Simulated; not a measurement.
# CH₆BNO: single points with varied inputs

Aim: run CH₆BNO under a spread of inputs, and see what each costs and gives.

Program: an electronic-structure code, Gaussian basis. Level of theory: the settings change from run to run. These are calculated values, not measurements.

**1. The relaxed structure**

An earlier PBE0-D4 in a triple-zeta def2 set relaxation fixed the geometry.

SMILES `NCBO`, 10 atoms, charge 0, spin multiplicity 1.

Atoms are counted from 1 here; the program's logs count them from 0.

Bond lengths: N1–C2 1.481 Å, N1–H5 1.013 Å, N1–H6 1.014 Å, C2–B3 1.567 Å, C2–H7 1.093 Å, C2–H8 1.093 Å, B3–O4 1.357 Å, B3–H9 1.208 Å, O4–H10 0.960 Å. Angles: C2–N1–H5 110.4°, C2–N1–H6 110.6°, H5–N1–H6 106.8°, N1–C2–B3 107.1°, N1–C2–H7 108.1°, N1–C2–H8 107.9°, B3–C2–H7 113.1°, B3–C2–H8 113.6°, H7–C2–H8 106.9°, C2–B3–O4 119.4°, C2–B3–H9 120.9°, O4–B3–H9 119.4°, B3–O4–H10 113.3°.

**2. B97/cc-pVTZ**

This run has charge -1, multiplicity 2.

in.yaml

```yaml
crystal:
  periodic: [false, false, false]
  atoms:
    - {symbol: N, position_ang: [-1.414013, -0.250023, -0.623787]}
    - {symbol: C, position_ang: [-0.269685, -0.840125, 0.108160]}
    - {symbol: B, position_ang: [0.692954, 0.337564, 0.484256]}
    - {symbol: O, position_ang: [1.835406, 0.517590, -0.226142]}
    - {symbol: H, position_ang: [-1.090510, 0.234282, -1.453230]}
    - {symbol: H, position_ang: [-1.888645, 0.436993, -0.048894]}
    - {symbol: H, position_ang: [0.199117, -1.587188, -0.538103]}
    - {symbol: H, position_ang: [-0.665973, -1.375033, 0.975499]}
    - {symbol: H, position_ang: [0.378319, 1.154072, 1.316722]}
    - {symbol: H, position_ang: [2.306231, 1.320669, 0.008319]}
basis:
  gaussian: {orbitals: cc-pVTZ}
total_charge: -1
magnetization: {spin_polarized: true, initial_magnetization: 1}
hamiltonian: {xc: {name: B97}}
output: {forces: true}
```

Started as:

```console
$ dft run in.yaml --threads 2 --pin off --events-out ev --progress --plain --max-ram 4352MiB
```

The program printed, shortened:

```text
Functional definition: B97
  name "B97"
  cite "Becke, J. Chem. Phys. 107, 8554 (1997) doi:10.1063/1.475007"
[...]
      + integral(e_c_pw_opposite_spin*poly(b97_u_opposite, cos0, cos1, cos2))
1078 factors; their error is unknown
[...]
mean field -5347.48084324 eV, -196.5162963362 hartree, gradient 1.8e-5 eV, S^2 0.752992; 3 other end points of the search recorded, 0 dependent functions left out
[...]
reference -5347.48087865 eV, -196.5162976378 hartree; 17, 16 occupied and 187, 188 virtual orbitals, 1078 factors
Total energy: -5347.48087865 eV, -196.5162976378 hartree
Atom 0 at    -1.414013    -0.250023    -0.623787 Å, force    -2.080689    -1.334707    -0.893757 eV/Å
Atom 1 at    -0.269685    -0.840125     0.108160 Å, force     0.538226     0.729110     0.263365 eV/Å
Atom 2 at     0.692954     0.337564     0.484256 Å, force    -1.523270    -0.295741     2.081322 eV/Å
Atom 3 at     1.835406     0.517590    -0.226142 Å, force     3.068515     0.531556    -1.905702 eV/Å
Atom 4 at    -1.090510     0.234282    -1.453230 Å, force     0.235539     0.370324     0.059937 eV/Å
Atom 5 at    -1.888645     0.436993    -0.048894 Å, force     0.287548     0.322563     0.051528 eV/Å
Atom 6 at     0.199117    -1.587188    -0.538103 Å, force     0.080990    -0.168271    -0.118229 eV/Å
Atom 7 at    -0.665973    -1.375033     0.975499 Å, force    -0.266345    -0.107531     0.093035 eV/Å
Atom 8 at     0.378319     1.154072     1.316722 Å, force    -0.109282     0.128747     0.321575 eV/Å
Atom 9 at     2.306231     1.320669     0.008319 Å, force    -0.231231    -0.176050     0.046925 eV/Å
Dipole moment:     0.226833     0.071271    -0.203826 e Å
```

Run time: 15 s. Hardware: 2 threads of Arm Neoverse V2, shared host; peak memory 0.56 GiB.

Largest force 3.651 eV/Å, ⟨S²⟩ 0.753.

**3. wPBEh/aug-cc-pVDZ**

Set apart from the defaults: finite nuclei, high accuracy.

in.yaml, as its differences from that of step 2:

```diff
@@ -14,6 +14,5 @@
 basis:
-  gaussian: {orbitals: cc-pVTZ}
-total_charge: -1
-magnetization: {spin_polarized: true, initial_magnetization: 1}
-hamiltonian: {xc: {name: B97}}
+  gaussian: {orbitals: aug-cc-pVDZ, nuclear_model: gaussian}
+hamiltonian: {xc: {name: wPBEh}}
+accuracy: high
 output: {forces: true}
```

Launched as before.

The program printed, shortened:

```text
Functional definition: wPBEh
  name "wPBEh"
  cite "Heyd, Scuseria & Ernzerhof, J. Chem. Phys. 118, 8207 (2003) doi:10.1063/1.1564060"
  cite "Krukau, Vydrov, Izmaylov & Scuseria, J. Chem. Phys. 125, 224106 (2006) doi:10.1063/1.2404663"
  cite "Heyd & Scuseria, J. Chem. Phys. 120, 7274 (2004) doi:10.1063/1.1668634"
  cite "Ernzerhof & Perdew, J. Chem. Phys. 109, 3313 (1998) doi:10.1063/1.476928"
  cite "Perdew, Burke & Ernzerhof, Phys. Rev. Lett. 77, 3865 (1996) doi:10.1103/PhysRevLett.77.3865"
  parent pbe
[...]
2895 factors; integrals over basis functions are off by at most 3.2e-9 eV
153 factors; integrals over basis functions are off by at most 9.4e-10 eV
[...]
mean field -5344.11791885 eV, -196.3927111446 hartree, gradient 6.7e-8 eV, S^2 0.000000; 0 other end points of the search recorded, 0 dependent functions left out
[...]
Atom 0 at    -1.414013    -0.250023    -0.623787 Å, force    -0.045791    -0.184156    -0.001092 eV/Å
Atom 1 at    -0.269685    -0.840125     0.108160 Å, force     0.052230     0.118998    -0.002773 eV/Å
Atom 2 at     0.692954     0.337564     0.484256 Å, force    -0.178528    -0.070800     0.114693 eV/Å
Atom 3 at     1.835406     0.517590    -0.226142 Å, force     0.234330    -0.034913    -0.204125 eV/Å
Atom 4 at    -1.090510     0.234282    -1.453230 Å, force     0.023081     0.094321    -0.120565 eV/Å
Atom 5 at    -1.888645     0.436993    -0.048894 Å, force    -0.084498     0.121812     0.058488 eV/Å
Atom 6 at     0.199117    -1.587188    -0.538103 Å, force     0.078830    -0.125213    -0.127639 eV/Å
Atom 7 at    -0.665973    -1.375033     0.975499 Å, force    -0.080834    -0.081326     0.153310 eV/Å
Atom 8 at     0.378319     1.154072     1.316722 Å, force    -0.029801     0.100518     0.100955 eV/Å
Atom 9 at     2.306231     1.320669     0.008319 Å, force     0.030983     0.060759     0.028747 eV/Å
Dipole moment:     0.200299     0.372900     0.129195 e Å
```

Run time: 10 s. Hardware: 2 threads of Arm Neoverse V2, shared host; peak memory 0.64 GiB.

Largest force 0.313 eV/Å, dipole 2.13 D.

**4. SVWN5/def2-mTZVP**

This run has charge +1, multiplicity 2, atoms shaken by 0.15 Å.

in.yaml

```yaml
crystal:
  periodic: [false, false, false]
  atoms:
    - {symbol: N, position_ang: [-1.644967, -0.406173, -0.645182]}
    - {symbol: C, position_ang: [-0.186417, -0.735290, -0.021954]}
    - {symbol: B, position_ang: [0.772902, 0.202310, 0.244588]}
    - {symbol: O, position_ang: [1.792598, 0.319167, -0.509839]}
    - {symbol: H, position_ang: [-0.971135, 0.319082, -1.171138]}
    - {symbol: H, position_ang: [-2.052638, 0.332626, 0.106468]}
    - {symbol: H, position_ang: [0.217149, -1.389121, -0.675488]}
    - {symbol: H, position_ang: [-0.577392, -1.382606, 0.640630]}
    - {symbol: H, position_ang: [0.665224, 1.137829, 1.334948]}
    - {symbol: H, position_ang: [2.332184, 1.279917, -0.002987]}
basis:
  gaussian: {orbitals: def2-mTZVP}
total_charge: 1
magnetization: {spin_polarized: true, initial_magnetization: 1}
hamiltonian: {xc: {name: SVWN5}}
output: {forces: true}
```

The command is unchanged.

The program printed, shortened:

```text
Functional definition: SVWN5
  name "SVWN5"
  cite "Dirac, Proc. Camb. Phil. Soc. 26, 376 (1930) doi:10.1017/S0305004100016108"
  cite "Slater, Phys. Rev. 81, 385 (1951) doi:10.1103/PhysRev.81.385"
  cite "Vosko, Wilk & Nusair, Can. J. Phys. 58, 1200 (1980) doi:10.1139/p80-159"
[...]
912 factors; their error is unknown
[...]
mean field -5292.02248967 eV, -194.4782394338 hartree, gradient 7.9e-6 eV, S^2 0.751977; 2 other end points of the search recorded, 0 dependent functions left out
[...]
reference -5292.02252557 eV, -194.4782407530 hartree; 16, 15 occupied and 83, 84 virtual orbitals, 912 factors
Total energy: -5292.02252557 eV, -194.4782407530 hartree
Atom 0 at    -1.644967    -0.406173    -0.645182 Å, force     5.508487     5.508308     1.598832 eV/Å
Atom 1 at    -0.186417    -0.735290    -0.021954 Å, force    -9.578940    -2.760516    -0.577535 eV/Å
Atom 2 at     0.772902     0.202310     0.244588 Å, force     3.139014     5.354969     3.139643 eV/Å
Atom 3 at     1.792598     0.319167    -0.509839 Å, force     4.144688     5.154643     1.464303 eV/Å
Atom 4 at    -0.971135     0.319082    -1.171138 Å, force    -3.292637    -1.067930    -1.056711 eV/Å
Atom 5 at    -2.052638     0.332626     0.106468 Å, force    -0.171635    -2.317690    -1.584673 eV/Å
Atom 6 at     0.217149    -1.389121    -0.675488 Å, force     2.036896    -2.385397    -3.100393 eV/Å
Atom 7 at    -0.577392    -1.382606     0.640630 Å, force    -0.417467    -2.299298     3.819072 eV/Å
Atom 8 at     0.665224     1.137829     1.334948 Å, force    -0.094058    -1.395454    -1.253133 eV/Å
Atom 9 at     2.332184     1.279917    -0.002987 Å, force    -1.274347    -3.791634    -2.449405 eV/Å
Dipole moment:     0.105630     0.549424     0.423361 e Å
```

Run time: 2.1 s. Hardware: 2 threads of Arm Neoverse V2, shared host.

Largest force 9.985 eV/Å, ⟨S²⟩ 0.752.

**5. r2SCAN0/cc-pVDZ**

Options: charge -1, multiplicity 2, atoms shaken by 0.08 Å, a point charge of 2.00 e beside it, D3(BJ) dispersion, high accuracy.

in.yaml

```yaml
crystal:
  periodic: [false, false, false]
  atoms:
    - {symbol: N, position_ang: [-1.386822, -0.293690, -0.651501]}
    - {symbol: C, position_ang: [-0.251041, -0.633223, 0.027411]}
    - {symbol: B, position_ang: [0.722154, 0.345040, 0.469420]}
    - {symbol: O, position_ang: [1.869220, 0.432846, -0.406035]}
    - {symbol: H, position_ang: [-1.069273, 0.212680, -1.575264]}
    - {symbol: H, position_ang: [-1.996236, 0.316763, 0.104347]}
    - {symbol: H, position_ang: [0.169820, -1.720573, -0.496669]}
    - {symbol: H, position_ang: [-0.615973, -1.481758, 1.052060]}
    - {symbol: H, position_ang: [0.403197, 1.010566, 1.219149]}
    - {symbol: H, position_ang: [2.394510, 1.333363, -0.092452]}
basis:
  gaussian: {orbitals: cc-pVDZ, point_charges: [{charge: 2.00, position_ang: [7.388, 0.254, -0.831]}]}
total_charge: -1
magnetization: {spin_polarized: true, initial_magnetization: 1}
hamiltonian: {xc: {name: r2SCAN0}, dispersion: d3bj}
accuracy: high
output: {forces: true}
```

Launched as before.

The program printed, shortened:

```text
Warning: the engine holds no damping parameters fitted to this dispersion correction and functional, so the run takes those fitted to r2scan0 beside the three-body term, which d3bj leaves out (hamiltonian.dispersion, under Limitations)
Functional definition: r2SCAN0
  name "r2SCAN0"
  cite "Bursch, Neugebauer, Ehlert & Grimme, J. Chem. Phys. 156, 134105 (2022) doi:10.1063/5.0086040"
  cite "Furness, Kaplan, Ning, Perdew & Sun, J. Phys. Chem. Lett. 11, 8208 (2020) doi:10.1021/acs.jpclett.0c02405"
  cite "Furness, Kaplan, Ning, Perdew & Sun, J. Phys. Chem. Lett. 11, 9248 (2020) doi:10.1021/acs.jpclett.0c03077"
  parent r2scan
[...]
2090 factors; integrals over basis functions are off by at most 3.4e-9 eV
[...]
mean field -5345.01449795 eV, -196.4256598188 hartree, gradient 9.7e-8 eV, S^2 0.758888; 2 other end points of the search recorded, 0 dependent functions left out
[...]
reference -5345.01449960 eV, -196.4256598795 hartree; 17, 16 occupied and 69, 70 virtual orbitals, 2090 factors
Total energy: -5345.06217776 eV, -196.4274120194 hartree
Atom 0 at    -1.386822    -0.293690    -0.651501 Å, force    -4.464868     2.333009    -1.190223 eV/Å
Atom 1 at    -0.251041    -0.633223     0.027411 Å, force     0.191268    -9.119554     1.914981 eV/Å
Atom 2 at     0.722154     0.345040     0.469420 Å, force     3.983504    -2.051030    -2.000102 eV/Å
Atom 3 at     1.869220     0.432846    -0.406035 Å, force     2.944925     3.428534     0.693371 eV/Å
Atom 4 at    -1.069273     0.212680    -1.575264 Å, force    -1.262445    -0.387120     2.706700 eV/Å
Atom 5 at    -1.996236     0.316763     0.104347 Å, force     1.949477    -1.065656    -3.323602 eV/Å
Atom 6 at     0.169820    -1.720573    -0.496669 Å, force    -0.316651     2.776492     0.493389 eV/Å
Atom 7 at    -0.615973    -1.481758     1.052060 Å, force     0.494962     2.634119    -2.164726 eV/Å
Atom 8 at     0.403197     1.010566     1.219149 Å, force    -1.145033     4.149329     3.885407 eV/Å
Atom 9 at     2.394510     1.333363    -0.092452 Å, force    -1.672312    -2.668160    -1.112550 eV/Å
Dipole moment:    -0.678245     0.187817    -0.304510 e Å
```

It took 24 s on 2 threads of Arm Neoverse V2, shared host; peak memory 0.53 GiB.

Largest force 9.320 eV/Å, ⟨S²⟩ 0.759.

(Continued in part 2 of 2.)
